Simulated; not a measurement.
# V3Te8Mo: what a guessed cell relaxes into, part 3 of 4

Where does this trial cell of V3Te8Mo go when cell and atoms are let free, and does the end survive a random kick?

DFT PBE, scalar-relativistic, plane waves, PAW. The steps go on from the part before.

## 4. Final relaxation

The end of the coarse run is made exact in the group found at a tolerance of 0.06 Å and reduced to its primitive cell.

input.yaml reads:

```yaml
crystal:
  lattice:
    - [3.576358852, 0.0, 0.0]
    - [-1.788179426, 3.0972176189, 0.0]
    - [0.0, 0.0, 29.7570997182]
  atoms:
    - { symbol: V, position: [0.0, 0.0, 0.2526429961], spin: -0.72 }
    - { symbol: V, position: [0.0, 0.0, 0.5004573434], spin: -0.72 }
    - { symbol: V, position: [0.0, 0.0, 0.7469596247], spin: 0.73 }
    - { symbol: Te, position: [0.6666666667, 0.3333333333, 0.1943087345] }
    - { symbol: Te, position: [0.6666666667, 0.3333333333, 0.4420346957] }
    - { symbol: Te, position: [0.6666666667, 0.3333333333, 0.6886476289] }
    - { symbol: Te, position: [0.6666666667, 0.3333333333, 0.9384558758] }
    - { symbol: Te, position: [0.3333333333, 0.6666666667, 0.0614232912] }
    - { symbol: Te, position: [0.3333333333, 0.6666666667, 0.3110192973] }
    - { symbol: Te, position: [0.3333333333, 0.6666666667, 0.5587746864] }
    - { symbol: Te, position: [0.3333333333, 0.6666666667, 0.8053359381] }
    - { symbol: Mo, position: [0.0, 0.0, 0.9999398879] }
basis:
  ecutwfc: 420
kpoints:
  mp_grid: { grid: [12, 12, 2] }
hamiltonian:
  xc: pbe
scf:
  occupations: { method: gaussian, width: 0.1 }
output:
  forces: true
  stress: true
  eigenvalues: true
  populations: true
magnetization:
  spin_polarized: true
relax:
  adjacent_minimum: "off"
  f_tol: 0.01
  max_steps: 80
  cell: { stress_tol: 0.05 }
```

The run is started by

```
> dft run input.yaml --threads 4 --pin off --max-ram 8192MiB --backend cpu --events-out ev --progress --plain --runs-dir out
```

The program printed:

```text
Warning: RAYON_NUM_THREADS=4 ignored (pool sized by the plan → 4); use --threads N
Engine: dft, x86_64-unknown-linux-gnu
Pseudopotentials: kind: paw
Pseudopotential: V, paw, valence charge 13, recommended cutoff 420 eV (normal), V.paw
Pseudopotential: Te, paw, valence charge 16, recommended cutoff 420 eV (normal), Te.paw
Pseudopotential: Mo, paw, valence charge 14, recommended cutoff 420 eV (normal), Mo.paw
Functional definition: PBE
  parameter kappa = 0.804
  parameter beta = 0.06672455060314922
  exchange = pbe_x(kappa = kappa, mu = beta*pi^2/3)
  correlation = pbe_c(beta = beta)
Crystal: 12 atoms, lattice volume = 329.612 Å³
Basis set: ecut = 420 eV, 6309 PW (Γ), exchange–correlation on 48×48×400 points (8 copies of the dense FFT grid, shifted against one another)
Bands: 110, of which v1, the nominal top of the filled ones, is band 91 counted from 1 (90 counted from 0)
Symmetry: 6 space group operations
Space group: P3m1 (ITA 156), of the structure as read, at distance tolerance 6.9e-5 Å
Magnetic group: BNS 156.49 (UNI 1279), of the structure as read, at distance tolerance 6.9e-5 Å
k-points: 38 of 288 (time reversal used)
Non-local potential: V, projectors of the file, l = 0: 3, l = 1: 2, l = 2: 3, l = 3: 1
Non-local potential: Te, projectors of the file, l = 0: 2, l = 1: 2, l = 2: 2, l = 3: 2
Non-local potential: Mo, projectors of the file, l = 0: 3, l = 1: 2, l = 2: 2, l = 3: 1
PAW form: soft (Blöchl's): semilocal exchange-correlation on the pseudo side does not see the compensation charge
PAW one-centre angular grid: V, 590 points (default); XC on 64 Gauss nodes
PAW one-centre angular grid: Te, 590 points (default); XC on 64 Gauss nodes
PAW one-centre angular grid: Mo, 590 points (default); XC on 64 Gauss nodes
Starting moments: Σ|m| = 2.17 μB on 3 of 12 sites
Initial wavefunctions: pseudopotential atomic-orbital guess
Functional: x = pbe(κ = 0.804, μ = 0.2195149727645171), c = pbe(β = 0.06672455060314922)
SCF iter   1: F=—  HF=-69537.114350 eV  |F-HF|=—  |Δ(HF+E_count)|=         —  Δρ=1.95e-2 (↑1.92e-2 ↓1.95e-2)  dr2=2.36e1  dr2_m=3.77e-2  M=-0.520 μB ∫|m|=2.194 μB  β_m=0.30  ethr=3.10e-3  ⟨swp⟩=6.7  Hψ=30729  notcnv=0  defer=8
Mixer restart at iter 1: flushing history
preconditioner: auto → Kerker (q_TF=auto, 2.469 Å⁻¹)  [metal: Δε(μ)=0.039 eV  Ē_g=6.844 eV  σ=0.100 eV  W_gap=0.22  n_scr=100 (ndim 8)  ℏωp=17.0 eV  f_vac=0.069  D(μ)=7.14/eV (n_scr^D=18)]
spin=Collinear: Kerker preconditioning applied to the charge; magnetization (m = ρ↑ − ρ↓) channel mixes plain (no charge-response kernel on spin).
SCF iter   2: F=—  HF=-69536.151496 eV  |F-HF|=—  |Δ(HF+E_count)|=   9.63e-1  Δρ=1.11e-2 (↑1.11e-2 ↓1.10e-2)  dr2=8.06e0  dr2_m=1.46e-2  M=-0.561 μB ∫|m|=2.260 μB  β_m=0.43  ethr=3.10e-3  ⟨swp⟩=2.0  Hψ=11050  notcnv=0  defer=769
SCF iter   3: F=—  HF=-69536.328985 eV  |F-HF|=—  |Δ(HF+E_count)|=   1.77e-1  Δρ=7.40e-3 (↑7.40e-3 ↓7.37e-3)  dr2=5.96e0  dr2_m=3.49e-3  M=-0.579 μB ∫|m|=2.329 μB  β_m=0.59  ethr=3.10e-3  ⟨swp⟩=2.0  Hψ=8926  notcnv=0  defer=848
SCF iter   4: F=—  HF=-69535.758947 eV  |F-HF|=—  |Δ(HF+E_count)|=   5.70e-1  Δρ=6.27e-3 (↑6.03e-3 ↓6.27e-3)  dr2=1.95e0  dr2_m=5.08e-4  M=-0.609 μB ∫|m|=2.450 μB  β_m=0.58  ethr=3.10e-3  ⟨swp⟩=2.8  Hψ=11192  notcnv=0  defer=800
SCF iter   5: F=—  HF=-69535.732721 eV  |F-HF|=—  |Δ(HF+E_count)|=   2.62e-2  Δρ=3.02e-3 (↑3.02e-3 ↓2.79e-3)  dr2=5.68e-1  dr2_m=1.66e-3  M=-0.641 μB ∫|m|=2.545 μB  β_m=0.73  ethr=1.08e-3  ⟨swp⟩=2.2  Hψ=10381  notcnv=0  defer=790
SCF iter   6: F=—  HF=-69535.945414 eV  |F-HF|=—  |Δ(HF+E_count)|=   2.13e-1  Δρ=1.99e-3 (↑1.99e-3 ↓1.65e-3)  dr2=9.16e-2  dr2_m=1.83e-3  M=-0.673 μB ∫|m|=2.649 μB  β_m=0.86  ethr=3.14e-4  ⟨swp⟩=2.0  Hψ=9937  notcnv=0  defer=790
SCF iter   7: F=—  HF=-69535.951221 eV  |F-HF|=—  |Δ(HF+E_count)|=         —  Δρ=4.31e-3 (↑3.06e-3 ↓4.31e-3)  dr2=1.08e-1  dr2_m=2.96e-2  M=-0.789 μB ∫|m|=3.123 μB  β_m=0.86  ethr=5.06e-5  ⟨swp⟩=2.3  Hψ=16547  notcnv=0  defer=757
SCF iter   8: F=—  HF=-69535.956293 eV  |F-HF|=—  |Δ(HF+E_count)|=   5.07e-3  Δρ=2.18e-3 (↑1.49e-3 ↓2.18e-3)  dr2=3.76e-2  dr2_m=5.14e-3  M=-0.826 μB ∫|m|=3.303 μB  β_m=0.93  ethr=5.06e-5  ⟨swp⟩=1.8  Hψ=9340  notcnv=0  defer=752
SCF iter   9: F=—  HF=-69535.959731 eV  |F-HF|=—  |Δ(HF+E_count)|=   3.44e-3  Δρ=3.25e-4 (↑3.14e-4 ↓3.25e-4)  dr2=2.78e-3  dr2_m=7.28e-5  M=-0.842 μB ∫|m|=3.396 μB  β_m=0.97  ethr=2.08e-5  ⟨swp⟩=2.0  Hψ=15669  notcnv=0  defer=752
SCF iter  10: F=—  HF=-69535.959793 eV  |F-HF|=—  |Δ(HF+E_count)|=   6.24e-5  Δρ=1.27e-4 (↑1.27e-4 ↓5.15e-5)  dr2=3.26e-4  dr2_m=9.81e-6  M=-0.840 μB ∫|m|=3.390 μB  β_m=0.93  ethr=1.54e-6  ⟨swp⟩=2.0  Hψ=12009  notcnv=0  defer=745
SCF iter  11: F=—  HF=-69535.959816 eV  |F-HF|=—  |Δ(HF+E_count)|=   2.29e-5  Δρ=1.22e-4 (↑6.21e-5 ↓1.22e-4)  dr2=2.57e-4  dr2_m=9.75e-6  M=-0.843 μB ∫|m|=3.397 μB  β_m=0.75  ethr=1.80e-7  ⟨swp⟩=2.0  Hψ=14997  notcnv=0  defer=745
SCF iter  12: F=—  HF=-69535.959817 eV  |F-HF|=—  |Δ(HF+E_count)|=   1.05e-6  Δρ=2.31e-5 (↑2.31e-5 ↓2.26e-5)  dr2=7.77e-5  dr2_m=9.33e-8  M=-0.844 μB ∫|m|=3.404 μB  β_m=0.88  ethr=1.42e-7  ⟨swp⟩=2.0  Hψ=9670  notcnv=0  defer=745
SCF iter  13: F=—  HF=-69535.959816 eV  |F-HF|=—  |Δ(HF+E_count)|=   1.15e-6  Δρ=2.32e-5 (↑2.32e-5 ↓1.52e-5)  dr2=4.37e-5  dr2_m=4.73e-7  M=-0.844 μB ∫|m|=3.403 μB  β_m=0.94  ethr=4.29e-8  ⟨swp⟩=1.1  Hψ=8372  notcnv=0  defer=745
SCF iter  14: F=—  HF=-69535.959815 eV  |F-HF|=—  |Δ(HF+E_count)|=   5.61e-7  Δρ=2.62e-5 (↑2.05e-5 ↓2.62e-5)  dr2=2.29e-5  dr2_m=1.39e-7  M=-0.843 μB ∫|m|=3.401 μB  β_m=0.97  ethr=2.41e-8  ⟨swp⟩=1.9  Hψ=8777  notcnv=0  defer=745
SCF iter  15: F=—  HF=-69535.959816 eV  |F-HF|=—  |Δ(HF+E_count)|=   8.97e-7  Δρ=1.12e-5 (↑7.93e-6 ↓1.12e-5)  dr2=2.83e-6  dr2_m=6.23e-8  M=-0.843 μB ∫|m|=3.400 μB  β_m=0.92  ethr=1.26e-8  ⟨swp⟩=2.0  Hψ=14782  notcnv=0  defer=745
SCF iter  16: F=—  HF=-69535.959816 eV  |F-HF|=—  |Δ(HF+E_count)|=   6.23e-8  Δρ=7.00e-6 (↑5.55e-6 ↓7.00e-6)  dr2=1.97e-6  dr2_m=2.05e-8  M=-0.843 μB ∫|m|=3.400 μB  β_m=0.81  ethr=1.56e-9  ⟨swp⟩=2.0  Hψ=14848  notcnv=0  defer=745
SCF iter  17: F=—  HF=-69535.959816 eV  |F-HF|=—  |Δ(HF+E_count)|=   8.12e-9  Δρ=4.09e-6 (↑3.82e-6 ↓4.09e-6)  dr2=1.01e-6  dr2_m=9.11e-9  M=-0.843 μB ∫|m|=3.400 μB  β_m=0.90  ethr=1.09e-9  ⟨swp⟩=1.6  Hψ=8513  notcnv=0  defer=745
SCF iter  18: F=—  HF=-69535.959816 eV  |F-HF|=—  |Δ(HF+E_count)|=   4.44e-9  Δρ=1.51e-6 (↑1.51e-6 ↓1.17e-6)  dr2=1.91e-7  dr2_m=6.90e-10  M=-0.843 μB ∫|m|=3.400 μB  β_m=0.95  ethr=5.60e-10  ⟨swp⟩=2.0  Hψ=9330  notcnv=0  defer=745
SCF iter  19: F=—  HF=-69535.959816 eV  |F-HF|=—  |Δ(HF+E_count)|=   9.69e-9  Δρ=1.58e-6 (↑1.50e-6 ↓1.58e-6)  dr2=8.95e-8  dr2_m=6.55e-10  M=-0.843 μB ∫|m|=3.401 μB  β_m=0.84  ethr=1.05e-10  ⟨swp⟩=2.0  Hψ=9905  notcnv=0  defer=745
SCF iter  20: F=—  HF=-69535.959816 eV  |F-HF|=—  |Δ(HF+E_count)|=   1.03e-9  Δρ=1.46e-6 (↑1.46e-6 ↓1.34e-6)  dr2=1.21e-7  dr2_m=1.42e-10  M=-0.843 μB ∫|m|=3.401 μB  β_m=0.81  ethr=4.95e-11  ⟨swp⟩=2.0  Hψ=12240  notcnv=0  defer=745
SCF iter  21: F=-69535.959816 eV  HF=-69535.959816 eV  |F-HF|=2.85e-9  |Δ(HF+E_count)|=   2.33e-9  Δρ=3.24e-7 (↑3.24e-7 ↓2.53e-7)  dr2=3.50e-9  dr2_m=3.14e-11  M=-0.843 μB ∫|m|=3.401 μB  ethr=4.95e-11  ⟨swp⟩=11.0  Hψ=30869  notcnv=0
SCF 1 converged in 21 iterations: F = -69535.959816 eV  dr2 = 3.50e-9
relax step   1: F+E_penalty+E_count = -69535.95981604 eV  Δ(F+E_penalty+E_count) = +0.000e0 eV  max|allowed force component| = 5.268e-2 eV/Å  Δτ_max = 0.0000 Å  P = +0.262 GPa  Ω = 329.612 Å³  (21 SCF iters, dr2 threshold 1.00e-7 eV, accepted)
[... 22 lines left out ...]
relax step   2: F+E_penalty+E_count = -69535.95882794 eV  Δ(F+E_penalty+E_count) = +9.881e-4 eV  max|allowed force component| = 6.204e-2 eV/Å  Δτ_max = 0.0210 Å  P = -0.207 GPa  Ω = 333.780 Å³  energy of the carried Pulay correction = -7.927e-4 eV  (13 SCF iters, dr2 threshold 1.91e-7 eV, rejected (line search))
[... 24 lines left out ...]
relax step   3: F+E_penalty+E_count = -69535.96133763 eV  Δ(F+E_penalty+E_count) = -1.522e-3 eV  max|allowed force component| = 5.769e-3 eV/Å  Δτ_max = 0.0100 Å  P = -0.001 GPa  Ω = 331.932 Å³  energy of the carried Pulay correction = -4.424e-4 eV  (18 SCF iters, accepted)
[... 22 lines left out ...]
relax step   4: F+E_penalty+E_count = -69535.96136977 eV  Δ(F+E_penalty+E_count) = -3.214e-5 eV  max|allowed force component| = 3.193e-3 eV/Å  Δτ_max = 0.0107 Å  P = +0.003 GPa  Ω = 332.345 Å³  energy of the carried Pulay correction = -5.210e-4 eV  (16 SCF iters, accepted)
[... 24 lines left out ...]
relax step   5: F+E_penalty+E_count = -69535.96133568 eV  Δ(F+E_penalty+E_count) = +3.409e-5 eV  max|allowed force component| = 4.473e-3 eV/Å  Δτ_max = 0.0263 Å  P = -0.000 GPa  Ω = 333.300 Å³  energy of the carried Pulay correction = -7.018e-4 eV  (18 SCF iters, accepted)
[... 16 lines left out ...]
relax step   6: F+E_penalty+E_count = -69535.96202900 eV  Δ(F+E_penalty+E_count) = -6.933e-4 eV  max|allowed force component| = 4.459e-3 eV/Å  Δτ_max = 0.0000 Å  P = -0.000 GPa  Ω = 333.300 Å³  stress off target by 8.35e-3 GPa  SCF on the basis re-selected at this cell (its energy is not comparable with the rows above)  (10 SCF iters)
basis re-selected at this cell: Δ(F+E_penalty+E_count) = -6.933e-4 eV, ΔP = -0.000 GPa vs the last step (what re-selecting the basis moved, of the pressure what is left beyond the Pulay correction that the steps carried, after the strain that the cell walked since its last selection, with what the two solves' SCF thresholds leave and, on support functions, any second-order correction that the steps lacked; it is no measure of the basis error at this ecutwfc). The dense FFT grid was sized anew with the basis: this SCF ran on 24×24×216 points, the steps before it on 24×24×200, so part of this shift can come from that change (see relax.cell in the input reference). This SCF's stress stands 8.35e-3 GPa from its target on what of the cell is left free (relax.cell.stress_tol is 5.00e-2 GPa) and its largest allowed force component is 4.46e-3 eV/Å (relax.f_tol is 1.00e-2 eV/Å): within both
SCF converged after 10 iterations
Magnetization: -0.8575 μB (90.0712 up, 90.9288 down)
Absolute magnetization: 3.5115 μB (∫|ρ↑−ρ↓|, with the PAW one-centre terms)
Spin contamination: 1.0046 ħ² per cell (⟨S²⟩ above its minimum at these occupations)
Per-site moments (μB) at R_I (Å): [(-0.8764020502749647, 1.1148747981289728), (-0.8748865455190766, 1.1146707031231249), (0.8694718742070934, 1.1145072620849026), (0.0491533249626735, 1.1149853412671855), (0.04875457100431795, 1.1152373515037324), (-0.04855978385351657, 1.1145072620849026), (0.00057267734860024, 1.1376708285349049), (-0.0007102901785539196, 1.1376588057138268), (0.04813972810689311, 1.1148747981289728), (0.04915625423616739, 1.1146707031231249), (-0.04919380954683733, 1.115160890927886), (-0.00039828355301916777, 1.1376588057138268)]
Free energy (F): -69535.962029 eV
Harris-Foulkes:  -69535.962029 eV  (|F-HF|=5.82e-11)
Internal energy: -69535.936751 eV  (E = F + TS)
E sigma→0 (E₀):  -69535.949390 eV
Entropy (-TS):   -0.025278 eV (-2.106 meV/atom)
Fermi energy:    10.086443 eV
--- Per-component energies (eV) ---
  E_band       = -2860.901106
  E_kinetic    = 2890.953480
  E_local      = -18415.459762  (includes V_loc(G=0)·N_el)
  E_nonlocal   = -2469.642725
  E_hartree    = 10235.916447
  E_xc         = -1567.063234
  E_vxc        = -1555.444758  (∫ρ·V_xc dr)
  E_paw        = -43842.559962  (= ΣΔE_a)
  E_vpaw       = -3783.139104  (= ΣTr[D̂ρ^β])
  E_aug_tail   = -0.000721  (compensation charges beyond the density's cutoff)
  E_ewald      = -16368.080275
  E_smearing   = -0.025278  (= −TS)
  E_closure    = -0.000000  (closes the sum)
  Σ components = -69535.962029   (vs F -69535.962029, Δ=0.00e0)
--- Forces (eV/Å), atoms counted from 1 ---
  atom   1  V     -0.00000000     0.00000000    -0.00164989
  atom   2  V      0.00000000     0.00000000    -0.00041691
  atom   3  V      0.00000000    -0.00000000     0.00177509
  atom   4  Te     0.00000000    -0.00000000     0.00240536
  atom   5  Te     0.00000000    -0.00000000     0.00165403
  atom   6  Te     0.00000000    -0.00000000     0.00054565
  atom   7  Te     0.00000000    -0.00000000    -0.00436470
  atom   8  Te     0.00000000     0.00000000     0.00445930
  atom   9  Te     0.00000000     0.00000000    -0.00083659
  atom  10  Te     0.00000000     0.00000000    -0.00097871
  atom  11  Te     0.00000000     0.00000000    -0.00266061
  atom  12  Mo     0.00000000     0.00000000     0.00006798
  max |Σ_I F_I| component: 2.90e-9 eV/Å
--- Stress (GPa, compression-positive) ---
       -0.004713       0.000000      -0.000000
        0.000000      -0.004713       0.000000
       -0.000000       0.000000       0.008352
  P = ⅓ Tr σ = -0.0004 GPa (-0.004 kbar)
--- Band table (eV; the first three rows and the last of 76) ---
  k-point 0 ↑: bands = ["-54.9058", "-54.0101", "-54.0077", "-51.3120", "-28.7806", "-28.7806", "-28.7017", "-27.9068", "-27.9068", "-27.9046", "-27.9046", "-27.8028", "-27.7989", "-27.1107", "-27.1107", "-27.1020", "-27.1020", "-27.0360", "-27.0360", "-27.0298", "-27.0298", "-27.0049", "-27.0038", "-26.7400", "-26.7400", "-26.7297", "-26.7297", "-26.7297", "-26.7297", "-26.7258", "-26.7258", "-26.7209", "-26.7209", "-26.7193", "-26.7193", "-26.6728", "-26.6728", "-26.6677", "-26.6677", "-26.6624", "-26.6624", "-26.6562", "-26.6562", "-26.6561", "-26.6561", "-26.6534", "-26.6505", "-26.6505", "-26.6484", "-26.6410", "-26.6407", "-26.6390", "-26.6373", "-25.3711", "-25.3651", "-25.3651", "-2.9515", "-2.7171", "-2.6883", "-2.6390", "-2.1418", "-1.8971", "-1.8323", "-1.7676", "4.5506", "4.9685", "5.0977", "5.5029", "7.1944", "7.4860", "7.4860", "7.9095", "8.0237", "8.2422", "8.2422", "8.5770", "8.5770", "8.5839", "8.5839", "8.8547", "9.1385", "9.2623", "9.2623", "9.5334", "9.5334", "9.6257", "10.3106", "10.4258", "10.4258", "10.4311", "10.4311", "10.5317", "11.1659", "11.1659", "11.5076", "11.5076", "11.5360", "11.5360", "11.5856", "11.5856", "13.3075", "13.3075", "13.4301", "13.4301", "13.4613", "13.4613", "13.4993", "13.4993", "14.8663", "15.5068"]
[... 3 lines left out ...]
--- Relaxed structure (5 steps of the walk, 4 accepted, 1 SCFs on fresh bases) ---
  F+E_penalty+E_count = -69535.96202900 eV   max|allowed force component| = 4.459e-3 eV/Å   (the final SCF, on the basis selected at the relaxed cell)
  cell:  # Å, volume = 333.2996 Å³
    - [3.584202120384634, -1.914468978121948e-32, 5.2933463620121776e-18]
    - [-1.792101060192317, 3.1040100885511444, -2.6466731810061084e-18]
    - [4.4043297122940204e-17, -1.8916093964003996e-31, 29.958437722829963]
  atoms:
    - { symbol: V, position: [-1.3447241775864958e-18, 1.9345692768436395e-34, 0.25166472177479043] }
    - { symbol: V, position: [-4.64752660493081e-19, 3.800046793799488e-35, 0.5001192401644732] }
    - { symbol: V, position: [1.7247247735946244e-18, 1.9345692768436395e-34, 0.7482143459225252] }
    - { symbol: Te, position: [0.6666666666666666, 0.33333333333333337, 0.19361867814313005] }
    - { symbol: Te, position: [0.6666666666666666, 0.33333333333333337, 0.4420415038489397] }
    - { symbol: Te, position: [0.6666666666666666, 0.33333333333333337, 0.6902284531866297] }
    - { symbol: Te, position: [0.6666666666666666, 0.33333333333333337, 0.9391429418648685] }
    - { symbol: Te, position: [0.33333333333333337, 0.6666666666666667, 0.06086191966614271] }
    - { symbol: Te, position: [0.33333333333333337, 0.6666666666666667, 0.30969686035546234] }
    - { symbol: Te, position: [0.33333333333333337, 0.6666666666666667, 0.5581257008151499] }
    - { symbol: Te, position: [0.33333333333333337, 0.6666666666666667, 0.8062824676645947] }
    - { symbol: Mo, position: [8.698213436318428e-20, 1.727293997181088e-35, 1.000003166593295] }
--- Löwdin populations: 12 sites ---
  site symbol       q [e]    m [muB]
     0      V     12.5391    -1.0396
     1      V     12.5388    -1.0377
     2      V     12.5397     1.0312
     3     Te     16.1260     0.1002
     4     Te     16.1149     0.1004
     5     Te     16.1139    -0.0991
     6     Te     15.8997     0.0010
     7     Te     15.8995    -0.0012
     8     Te     16.1144     0.0992
     9     Te     16.1149     0.1002
    10     Te     16.1257    -0.1002
    11     Mo     13.9957    -0.0005
  spilling = 0.004850 (of n_electrons = 181.000000)
```

It took 16 min on 4 threads of Intel Xeon at 2.70GHz, shared host; peak memory 2.4 GiB.

Step by step:

```csv
step,E - E(step 1) (eV/cell),largest force component (eV/Å),pressure (GPa),volume (Å³)
1,0.0000,0.0527,0.26,329.61
2,0.0010,0.0620,-0.21,333.78
3,-0.0015,0.0058,0.00,331.93
4,-0.0016,0.0032,0.00,332.35
5,-0.0015,0.0045,0.00,333.30
6,-0.0022,0.0045,0.00,333.30
```

Step 1 is the start. Step 6 repeats the geometry before it on a plane-wave basis chosen anew for that cell, so its energy need not be comparable with the rows above. Step 2 was tried and not accepted.

|  | before | after | change |
| --- | --- | --- | --- |
| a (Å) | 3.576 | 3.584 | +0.2 % |
| b (Å) | 3.576 | 3.584 | +0.2 % |
| c (Å) | 29.757 | 29.958 | +0.7 % |
| volume (Å³/atom) | 27.47 | 27.77 | +1.1 % |
| shortest distance (Å) | 2.697 | 2.702 | +0.2 % |
| space group (0.01 Å) | P3m1 | P-3m1 | changed |

The run keeps the 6 symmetry operations of the start, so it could not have lowered the symmetry.

By site:

```csv
atom,moment in the atom's sphere (μB),Löwdin electrons
V1,-0.88,12.54
V2,-0.87,12.54
V3,0.87,12.54
Te4,0.05,16.13
Te5,0.05,16.11
Te6,-0.05,16.11
Te7,0.00,15.90
Te8,0.00,15.90
Te9,0.05,16.11
Te10,0.05,16.11
Te11,-0.05,16.13
Mo12,0.00,14.00
```

The Löwdin counts miss 0.88 of the 181 electrons, which the atomic orbitals do not span, so they are no charges.

## 5. Kick test: the unmoved cell on a coarse mesh

input.yaml reads:

```yaml
crystal:
  lattice:
    - [3.5842021204, 0.0, 0.0]
    - [-1.7921010602, 3.1040100886, 0.0]
    - [0.0, 0.0, 29.9584377228]
  atoms:
    - { symbol: V, position: [0.0, 0.0, 0.2516647218], spin: -0.96 }
    - { symbol: V, position: [0.0, 0.0, 0.5001192402], spin: -0.96 }
    - { symbol: V, position: [0.0, 0.0, 0.7482143459], spin: 0.96 }
    - { symbol: Te, position: [0.6666666667, 0.3333333333, 0.1936186781] }
    - { symbol: Te, position: [0.6666666667, 0.3333333333, 0.4420415038] }
    - { symbol: Te, position: [0.6666666667, 0.3333333333, 0.6902284532] }
    - { symbol: Te, position: [0.6666666667, 0.3333333333, 0.9391429419] }
    - { symbol: Te, position: [0.3333333333, 0.6666666667, 0.0608619197] }
    - { symbol: Te, position: [0.3333333333, 0.6666666667, 0.3096968604] }
    - { symbol: Te, position: [0.3333333333, 0.6666666667, 0.5581257008] }
    - { symbol: Te, position: [0.3333333333, 0.6666666667, 0.8062824677] }
    - { symbol: Mo, position: [0.0, 0.0, 3.1666e-06] }
basis:
  ecutwfc: 420
kpoints:
  mp_grid: { grid: [6, 6, 1] }
hamiltonian:
  xc: pbe
scf:
  occupations: { method: gaussian, width: 0.2 }
  lower_state_search: "off"
output:
  forces: true
  stress: true
  eigenvalues: true
  populations: true
magnetization:
  spin_polarized: true
```

The run is started by

```
> dft run input.yaml --threads 4 --pin off --max-ram 8192MiB --backend cpu --events-out ev --progress --plain --runs-dir out
```

The program printed (excerpt; [...] marks lines left out):

```text
Warning: RAYON_NUM_THREADS=4 ignored (pool sized by the plan → 4); use --threads N
[...]
[... 5 set-up lines as earlier in the session ...]
[...]
Crystal: 12 atoms, lattice volume = 333.300 Å³
[...]
--- Löwdin populations: 12 sites ---
  site symbol       q [e]    m [muB]
     0      V     12.5482    -0.7710
     1      V     12.5477    -0.7702
     2      V     12.5484     0.7701
     3     Te     16.1247     0.0864
     4     Te     16.1095     0.0871
     5     Te     16.1085    -0.0855
     6     Te     15.8968     0.0008
     7     Te     15.8969    -0.0008
     8     Te     16.1086     0.0850
     9     Te     16.1091     0.0869
    10     Te     16.1248    -0.0871
    11     Mo     13.9920     0.0000
  spilling = 0.004889 (of n_electrons = 181.000000)
```

It took 45 s on 4 threads of Intel Xeon at 2.70GHz, shared host; peak memory 1.3 GiB.

By site:

```
atom  moment in the atom's sphere (μB)  Löwdin electrons
  V1                             -0.65             12.55
  V2                             -0.65             12.55
  V3                              0.65             12.55
 Te4                              0.04             16.12
 Te5                              0.04             16.11
 Te6                             -0.04             16.11
 Te7                              0.00             15.90
 Te8                              0.00             15.90
 Te9                              0.04             16.11
Te10                              0.04             16.11
Te11                             -0.04             16.12
Mo12                              0.00             13.99
```

The Löwdin counts miss 0.89 of the 181 electrons, which the atomic orbitals do not span, so they are no charges.

The cell holds 12 atoms.

(Part 3 of 4 ends here.)
